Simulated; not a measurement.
# C2HF2Si radical: a few steps of dynamics

What does C2HF2Si radical do in its first 15 fs at constant energy, with the temperature set to 500 K?

Computed with an electronic-structure code, Gaussian basis. Level: BLYP/def2-SVP.

**1. Structure used throughout**

The structure was relaxed beforehand with PBE0-D4 in a triple-zeta def2 set.

6 atoms, charge 0, spin multiplicity 2.

Atoms are counted from 1 here; the program's logs count them from 0.

Bond lengths: C1–C2 1.207 Å, C1–H6 1.067 Å, C2–Si3 1.809 Å, Si3–F4 1.588 Å, Si3–F5 1.588 Å. Angles: C2–C1–H6 178.8°, C1–C2–Si3 171.4°, C2–Si3–F4 109.5°, C2–Si3–F5 109.5°, F4–Si3–F5 107.2°.

As a file:

```xyz
6
C2HF2Si
C    -0.0859    0.3134    1.6964
C    -0.0849    0.1124    0.5063
Si   -0.3363   -0.0886   -1.2733
F    -0.1560   -1.6172   -1.6643
F     0.7715    0.7327   -2.0607
H    -0.0664    0.4833    2.7493
```

**2. Dynamics**

in.yaml

```yaml
crystal:
  periodic: [false, false, false]
  atoms:
    - {symbol: C, position_ang: [-0.085898, 0.313442, 1.696404]}
    - {symbol: C, position_ang: [-0.084922, 0.112394, 0.506336]}
    - {symbol: Si, position_ang: [-0.336347, -0.088597, -1.273296]}
    - {symbol: F, position_ang: [-0.155976, -1.617160, -1.664255]}
    - {symbol: F, position_ang: [0.771508, 0.732672, -2.060734]}
    - {symbol: H, position_ang: [-0.066364, 0.483250, 2.749346]}
basis:
  gaussian: {orbitals: def2-SVP}
magnetization: {spin_polarized: true, initial_magnetization: 1}
hamiltonian: {xc: {name: BLYP}}
md: {timestep: 0.5 fs, n_steps: 30, ensemble: nve, temperature: 500, initial_velocities: maxwell_boltzmann, seed: 466}
```

On the command line:

```bash
$ dft run in.yaml --threads 4 --pin off --events-out ev --progress --plain --max-ram 10444MiB
```

The log of the run, cut to the lines that bear on the results:

```text
Functional definition: BLYP
  name "BLYP"
  cite "Becke, Phys. Rev. A 38, 3098 (1988) doi:10.1103/PhysRevA.38.3098"
  cite "Lee, Yang & Parr, Phys. Rev. B 37, 785 (1988) doi:10.1103/PhysRevB.37.785"
[...]
866 factors; their error is unknown
[...]
mean field -15391.89732797 eV, -565.6417938002 hartree, gradient 3.3e-5 eV, S^2 0.751181; 0 other end points of the search recorded, 0 dependent functions left out
[...]
reference -15391.89760539 eV, -565.6418039952 hartree; 23, 22 occupied and 56, 57 virtual orbitals, 866 factors
md step     0: t =     0.00 fs  T =   500.0 K  F+E_penalty+E_count = -15391.89732797 eV  E_kin = 0.258520 eV  conserved = -15391.63880797 eV  (32 SCF iters)
[...]
md step     7: t =     3.50 fs  T =   588.0 K  F+E_penalty+E_count = -15391.94294804 eV  E_kin = 0.304007 eV  conserved = -15391.63894138 eV  (35 SCF iters)
[...]
md step    14: t =     7.00 fs  T =   367.7 K  F+E_penalty+E_count = -15391.82821882 eV  E_kin = 0.190114 eV  conserved = -15391.63810529 eV  (35 SCF iters)
[...]
md step    21: t =    10.50 fs  T =   290.4 K  F+E_penalty+E_count = -15391.78884449 eV  E_kin = 0.150126 eV  conserved = -15391.63871812 eV  (37 SCF iters)
[...]
md step    28: t =    14.00 fs  T =   166.7 K  F+E_penalty+E_count = -15391.72474090 eV  E_kin = 0.086168 eV  conserved = -15391.63857241 eV  (37 SCF iters)
[...]
md step    29: t =    14.50 fs  T =   165.2 K  F+E_penalty+E_count = -15391.72393406 eV  E_kin = 0.085420 eV  conserved = -15391.63851397 eV  (37 SCF iters)
[...]
md step    30: t =    15.00 fs  T =   163.6 K  F+E_penalty+E_count = -15391.72298688 eV  E_kin = 0.084612 eV  conserved = -15391.63837482 eV  (33 SCF iters)
Total energy: -15391.72326183 eV, -565.6353969875 hartree
Atom 0 at    -0.120336     0.280805     1.693057 Å, force     0.853213     0.769027     3.358354 eV/Å
Atom 1 at    -0.045074     0.108721     0.504631 Å, force    -0.502518    -0.352294    -2.773099 eV/Å
Atom 2 at    -0.404216    -0.050824    -1.268705 Å, force     1.993228    -1.203425    -1.315478 eV/Å
Atom 3 at    -0.137631    -1.695397    -1.640274 Å, force    -0.478311     1.656017     0.219706 eV/Å
Atom 4 at     0.836206     0.776126    -2.086352 Å, force    -1.323404    -0.664885     0.647444 eV/Å
Atom 5 at     0.195002     0.519051     2.712470 Å, force    -0.542208    -0.204439    -0.136927 eV/Å
Dipole moment:    -0.255692     0.215550     0.418180 e Å
```

Run time: 29 s. Hardware: 4 threads of Arm Neoverse V1, shared host.

**3. The trajectory**

Every 2 steps, with energies from the start:

```tsv
time (fs)	T (K)	potential (meV)	conserved (meV)	Si3–F4 (Å)
0.0	500	0.0	0.00	1.588
1.0	538	-19.3	0.24	1.597
2.0	564	-32.9	0.35	1.607
3.0	588	-45.3	0.01	1.618
4.0	575	-38.8	-0.15	1.629
5.0	510	-4.8	0.16	1.640
6.0	425	39.2	0.57	1.651
7.0	368	69.1	0.70	1.662
8.0	352	76.9	0.47	1.672
9.0	352	76.7	0.06	1.680
10.0	322	92.0	-0.06	1.688
11.0	253	128.2	0.34	1.695
12.0	189	161.6	0.70	1.700
13.0	167	172.7	0.47	1.704
14.0	167	172.6	0.24	1.706
15.0	164	174.3	0.43	1.707
```

Positions (Å) and forces (eV/Å) at 15.0 fs:

```xyz
6

C    -0.120    0.281    1.693    0.853    0.769    3.358
C    -0.045    0.109    0.505   -0.503   -0.352   -2.773
Si   -0.404   -0.051   -1.269    1.993   -1.203   -1.315
F    -0.138   -1.695   -1.640   -0.478    1.656    0.220
F     0.836    0.776   -2.086   -1.323   -0.665    0.647
H     0.195    0.519    2.712   -0.542   -0.204   -0.137
```

**4. Results**

| quantity | value |
| --- | --- |
| length | 30 steps of 0.5 fs |
| temperature, first and last frame | 500, 164 K |
| temperature, second half | mean 252 K, from 164 to 356 K |
| swing of the potential | 220 meV |
| largest change of the conserved energy | 0.70 meV |
| range of Si3–F4 | 1.588 to 1.707 Å |

In words: The temperature starts at 500 K and ranges from 164 to 588 K; in so small a system it swings widely. The conserved energy moves by 0.70 meV, 0.3 % of the potential's swing, so the step is short enough for this stretch. Si3–F4 swings most, by 0.12 Å; no bond breaks. A run of 15 fs gives no averages.
